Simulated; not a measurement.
# F₂H₄O₄W: a spread of methods and bases

How do the results and run time of F₂H₄O₄W respond when the settings are drawn wide?

The runs use an electronic-structure code, Gaussian basis; the settings change from run to run.

**1. The relaxed structure**

The geometry comes from an earlier relaxation with PBE0-D4 in a triple-zeta def2 set; it is a stationary point, not always the lowest conformer. W takes a core potential in def2 sets; no spin-orbit term is included.

SMILES `[OH][W]([OH])([OH])([OH])([F])[F]`, 11 atoms, charge 0, spin multiplicity 1.

Atoms are counted from 1 here; the program's logs count them from 0.

Bond lengths: O1–W2 1.865 Å, O1–H8 0.961 Å, W2–O3 1.877 Å, W2–O4 1.884 Å, W2–O5 1.873 Å, W2–F6 1.894 Å, W2–F7 1.914 Å, O3–H9 0.962 Å, O4–H10 0.960 Å, O5–H11 0.960 Å. Angles: W2–O1–H8 124.3°, O1–W2–O3 98.6°, O1–W2–O4 163.3°, O1–W2–O5 90.8°, O1–W2–F6 92.6°, O1–W2–F7 81.9°, O3–W2–O4 98.0°, O3–W2–O5 89.6°, O3–W2–F6 83.1°, O3–W2–F7 169.8°, O4–W2–O5 89.5°, O4–W2–F6 89.2°, O4–W2–F7 81.7°, O5–W2–F6 172.3°, O5–W2–F7 100.6°, F6–W2–F7 86.8°, W2–O3–H9 120.3°, W2–O4–H10 121.8° and more.

**2. wB97X/def2-SVP**

This run has atoms shaken by 0.08 Å, a grid of angular degree 47.

File in.yaml:

```yaml
crystal:
  periodic: [false, false, false]
  atoms:
    - {symbol: O, position_ang: [-1.273976, -1.023423, 0.823274]}
    - {symbol: W, position_ang: [-0.099980, 0.032342, -0.005615]}
    - {symbol: O, position_ang: [1.468941, -0.986575, 0.680232]}
    - {symbol: O, position_ang: [0.763535, 1.408775, -0.756778]}
    - {symbol: O, position_ang: [-0.337121, -1.104881, -1.451473]}
    - {symbol: F, position_ang: [0.300045, 0.921622, 1.466672]}
    - {symbol: F, position_ang: [-1.521886, 1.156695, -0.246830]}
    - {symbol: H, position_ang: [-2.384540, -0.822686, 1.015978]}
    - {symbol: H, position_ang: [1.957945, -0.768929, 1.379518]}
    - {symbol: H, position_ang: [0.241606, 2.243320, -1.232218]}
    - {symbol: H, position_ang: [0.296489, -0.768198, -2.121664]}
basis:
  gaussian: {orbitals: def2-SVP, final_grid: {core_spheres: 20, valence_spheres: 16, degree: 47}}
hamiltonian: {xc: {name: wB97X}}
```

On the command line:

```sh
> dft run in.yaml --threads 4 --pin off --events-out ev --progress --plain --max-ram 11315MiB
```

The log of the run:

```text
Functional definition: wB97X
  name "wB97X"
  cite "Chai & Head-Gordon, J. Chem. Phys. 128, 084106 (2008) doi:10.1063/1.2834918"
  cite "Becke, J. Chem. Phys. 107, 8554 (1997) doi:10.1063/1.475007"
  parameter omega = 0.3/bohr
  parameter cx = 0.157706
  parameter cx1 = 0.726479
  parameter cx2 = 1.04760
  parameter cx3 = -5.70635
  parameter cx4 = 13.2794
  parameter css1 = -4.33879
  parameter css2 = 18.2308
  parameter css3 = -31.7430
  parameter css4 = 17.2901
  parameter cos1 = 2.37031
  parameter cos2 = -11.3995
  parameter cos3 = 6.58405
  parameter cos4 = -3.78132
  # The coefficients of nought are those of the uniform gas.
  exchange = spin_sum(e_x_unif_sr(omega)*poly(b97_u_x, 1 - cx, cx1, cx2, cx3, cx4)) + cx*exact_x_sr(omega)
      + exact_x_lr(omega)
  correlation = spin_sum(e_c_pw_same_spin*poly(b97_u_same, 1, css1, css2, css3, css4))
      + integral(e_c_pw_opposite_spin*poly(b97_u_opposite, 1, cos1, cos2, cos3, cos4))
1422 factors; their error is unknown
286 factors; integrals over basis functions are off by at most 4.6e-5 eV
mean field evaluation 1: about -15484.7799 eV, gradient 1.0e2 eV
mean field evaluation 2: about -15459.2059 eV, gradient 1.6e2 eV
mean field evaluation 4: about -15502.4873 eV, gradient 4.7e0 eV
mean field evaluation 8: about -15502.5248 eV, gradient 5.9e-1 eV
mean field evaluation 16: about -15502.5544 eV, gradient 5.2e-4 eV
mean field -15502.55441653 eV, -569.7083667986 hartree, gradient 5.8e-5 eV, S^2 0.000000; 0 other end points of the search recorded, 0 dependent functions left out
reference -15502.55435506 eV, -569.7083645398 hartree; 34, 34 occupied and 102, 102 virtual orbitals, 1422 factors
Total energy: -15502.55435506 eV, -569.7083645398 hartree
```

It took 3.9 s on 4 threads of Arm Neoverse V2, shared host.

**3. revPBE0/def2-TZVP**

This run has coordinates scaled by 0.92.

File in.yaml:

```yaml
crystal:
  periodic: [false, false, false]
  atoms:
    - {symbol: O, position_ang: [-1.249030, -0.986838, 0.828556]}
    - {symbol: W, position_ang: [-0.040310, -0.014441, 0.095984]}
    - {symbol: O, position_ang: [1.348633, -0.920960, 0.577713]}
    - {symbol: O, position_ang: [0.779035, 1.236855, -0.780680]}
    - {symbol: O, position_ang: [-0.132038, -0.947710, -1.349434]}
    - {symbol: F, position_ang: [0.272530, 0.850617, 1.575907]}
    - {symbol: F, position_ang: [-1.406772, 1.071923, -0.133821]}
    - {symbol: H, position_ang: [-2.099462, -0.756174, 0.897656]}
    - {symbol: H, position_ang: [1.771839, -0.722865, 1.329028]}
    - {symbol: H, position_ang: [0.384935, 2.002698, -0.977591]}
    - {symbol: H, position_ang: [0.370631, -0.813106, -2.063319]}
basis:
  gaussian: {orbitals: def2-TZVP}
hamiltonian: {xc: {name: revPBE0}}
output: {forces: true}
```

Launched as before.

The log of the run:

```text
Functional definition: revPBE0
  name "revPBE0"
  cite "Zhang & Yang, Phys. Rev. Lett. 80, 890 (1998) doi:10.1103/PhysRevLett.80.890"
  cite "Adamo & Barone, J. Chem. Phys. 110, 6158 (1999) doi:10.1063/1.478522"
  cite "Perdew, Burke & Ernzerhof, Phys. Rev. Lett. 77, 3865 (1996) doi:10.1103/PhysRevLett.77.3865"
  parameter a = 0.25
  parameter kappa = 1.245
  parameter beta = 0.06672455060314922
  exchange = (1 - a)*pbe_x(kappa = kappa, mu = beta*pi^2/3) + a*exact_x
  correlation = pbe_c(beta = beta)
1492 factors; their error is unknown
mean field evaluation 1: about -15496.1545 eV, gradient 1.1e2 eV
mean field evaluation 2: about -15458.5609 eV, gradient 1.9e2 eV
mean field evaluation 4: about -15514.4745 eV, gradient 6.8e0 eV
mean field evaluation 8: about -15514.5430 eV, gradient 1.7e-1 eV
mean field evaluation 16: about -15514.5969 eV, gradient 5.7e-4 eV
mean field -15514.59686634 eV, -570.1509186667 hartree, gradient 2.3e-5 eV, S^2 0.000000; 0 other end points of the search recorded, 0 dependent functions left out
the calculation of the forces begins
reference -15514.59690377 eV, -570.1509200421 hartree; 34, 34 occupied and 216, 216 virtual orbitals, 1492 factors
Total energy: -15514.59690377 eV, -570.1509200421 hartree
Atom 0 at    -1.249030    -0.986838     0.828556 Å, force    -1.589324    -5.906248     3.273476 eV/Å
Atom 1 at    -0.040310    -0.014441     0.095984 Å, force     0.303053    -0.934766    -0.169493 eV/Å
Atom 2 at     1.348633    -0.920960     0.577713 Å, force     4.458850    -5.346092    -1.550623 eV/Å
Atom 3 at     0.779035     1.236855    -0.780680 Å, force     5.814598     1.867340    -3.069746 eV/Å
Atom 4 at    -0.132038    -0.947710    -1.349434 Å, force    -3.062741    -5.096657    -3.294693 eV/Å
Atom 5 at     0.272530     0.850617     1.575907 Å, force     1.381425     3.972361     6.731015 eV/Å
Atom 6 at    -1.406772     1.071923    -0.133821 Å, force    -5.889735     4.690527    -0.988092 eV/Å
Atom 7 at    -2.099462    -0.756174     0.897656 Å, force    -5.152458     0.879242     0.669242 eV/Å
Atom 8 at     1.771839    -0.722865     1.329028 Å, force     2.833393     0.757392     4.298993 eV/Å
Atom 9 at     0.384935     2.002698    -0.977591 Å, force    -1.864793     4.720345    -1.432070 eV/Å
Atom 10 at     0.370631    -0.813106    -2.063319 Å, force     2.767732     0.396556    -4.468009 eV/Å
Dipole moment:     0.054504     0.049398    -0.221573 e Å
```

It took 6 s on 4 threads of Arm Neoverse V2, shared host; peak memory 0.8 GiB.

Largest force 7.937 eV/Å, dipole 1.12 D.

**4. wB97X-V/x2c-TZVPPall**

Options: multiplicity 3, the search for lower states set to light.

File in.yaml:

```yaml
crystal:
  periodic: [false, false, false]
  atoms:
    - {symbol: O, position_ang: [-1.357641, -1.072650, 0.900604]}
    - {symbol: W, position_ang: [-0.043815, -0.015697, 0.104330]}
    - {symbol: O, position_ang: [1.465905, -1.001043, 0.627949]}
    - {symbol: O, position_ang: [0.846778, 1.344407, -0.848565]}
    - {symbol: O, position_ang: [-0.143520, -1.030120, -1.466776]}
    - {symbol: F, position_ang: [0.296229, 0.924584, 1.712942]}
    - {symbol: F, position_ang: [-1.529100, 1.165134, -0.145457]}
    - {symbol: H, position_ang: [-2.282024, -0.821928, 0.975713]}
    - {symbol: H, position_ang: [1.925912, -0.785723, 1.444596]}
    - {symbol: H, position_ang: [0.418407, 2.176846, -1.062599]}
    - {symbol: H, position_ang: [0.402859, -0.883811, -2.242738]}
basis:
  gaussian: {orbitals: x2c-TZVPPall}
magnetization: {spin_polarized: true, initial_magnetization: 2}
hamiltonian: {xc: {name: wB97X-V}}
scf: {lower_state_search: light}
```

Same command.

The log of the run:

```text
Functional definition: wB97X-V
  name "wB97X-V"
  cite "Mardirossian & Head-Gordon, Phys. Chem. Chem. Phys. 16, 9904 (2014) doi:10.1039/C3CP54374A"
  cite "Becke, J. Chem. Phys. 107, 8554 (1997) doi:10.1063/1.475007"
  cite "Vydrov & Van Voorhis, J. Chem. Phys. 133, 244103 (2010) doi:10.1063/1.3521275"
  parameter omega = 0.3/bohr
  parameter cx = 0.167
  parameter cx1 = 0.603
  parameter cx2 = 1.194
  parameter css0 = 0.556
  parameter css1 = -0.257
  parameter cos0 = 1.219
  parameter cos1 = -1.850
  parameter b = 6.0
  parameter c = 0.01
  exchange = spin_sum(e_x_unif_sr(omega)*poly(b97_u_x, 1 - cx, cx1, cx2)) + cx*exact_x_sr(omega) + exact_x_lr(omega)
  correlation = spin_sum(e_c_pw_same_spin*poly(b97_u_same, css0, css1))
      + integral(e_c_pw_opposite_spin*poly(b97_u_opposite, cos0, cos1)) + vv10(b, c)
2063 factors; their error is unknown
344 factors; integrals over basis functions are off by at most 3.4e-5 eV
mean field evaluation 1: about -453030.4375 eV, gradient 6.7e1 eV
mean field evaluation 2: about -453016.8531 eV, gradient 1.0e2 eV
mean field evaluation 4: about -453043.2387 eV, gradient 3.8e0 eV
mean field evaluation 8: about -453043.2914 eV, gradient 3.6e-1 eV
mean field evaluation 16: about -453043.3698 eV, gradient 1.2e-1 eV
mean field evaluation 32: about -453043.7290 eV, gradient 5.0e-1 eV
mean field evaluation 64: about -453043.8861 eV, gradient 1.8e0 eV
mean field -453043.90491611 eV, -16649.0564214790 hartree, gradient 4.4e-6 eV, S^2 2.011108; 12 other end points of the search recorded, 0 dependent functions left out
reference -453043.90491243 eV, -16649.0564213437 hartree; 65, 63 occupied and 274, 276 virtual orbitals, 2063 factors
Total energy: -453043.90491243 eV, -16649.0564213437 hartree
Relativity: scalar
```

Wall time 7.5 min (4 threads of Arm Neoverse V2, shared host); peak memory 4.3 GiB.

⟨S²⟩ 2.011.

**5. RPBE/def2-SVPD**

Options: unrestricted orbitals.

in.yaml: that of step 4 with these lines changed.

```diff
@@ -15,5 +15,4 @@
 basis:
-  gaussian: {orbitals: x2c-TZVPPall}
-magnetization: {spin_polarized: true, initial_magnetization: 2}
-hamiltonian: {xc: {name: wB97X-V}}
-scf: {lower_state_search: light}
+  gaussian: {orbitals: def2-SVPD}
+magnetization: {spin_polarized: true, initial_magnetization: 0}
+hamiltonian: {xc: {name: RPBE}}
```

Launched as before.

The log of the run:

```text
Functional definition: RPBE
  name "RPBE"
  cite "Hammer, Hansen & Nørskov, Phys. Rev. B 59, 7413 (1999) doi:10.1103/PhysRevB.59.7413"
  cite "Perdew, Burke & Ernzerhof, Phys. Rev. Lett. 77, 3865 (1996) doi:10.1103/PhysRevLett.77.3865"
  parameter kappa = 0.804
  parameter beta = 0.06672455060314922
  exchange = rpbe_x(kappa = kappa, mu = beta*pi^2/3)
  correlation = pbe_c(beta = beta)
1682 factors; their error is unknown
mean field evaluation 1: about -15481.8742 eV, gradient 9.1e1 eV
mean field evaluation 2: about -15208.7822 eV, gradient 2.6e2 eV
mean field evaluation 4: about -15507.5964 eV, gradient 3.1e1 eV
mean field evaluation 8: about -15510.9485 eV, gradient 6.8e-1 eV
mean field evaluation 16: about -15510.8765 eV, gradient 8.0e-3 eV
mean field -15510.87653294 eV, -570.0141989360 hartree, gradient 5.5e-5 eV, S^2 0.000000; 0 other end points of the search recorded, 0 dependent functions left out
reference -15510.87659089 eV, -570.0142010654 hartree; 34, 34 occupied and 171, 171 virtual orbitals, 1682 factors
Total energy: -15510.87659089 eV, -570.0142010654 hartree
```

It took 5.5 s on 4 threads of Arm Neoverse V2, shared host.

⟨S²⟩ 0.000.

(Part 1 of 2 ends here.)
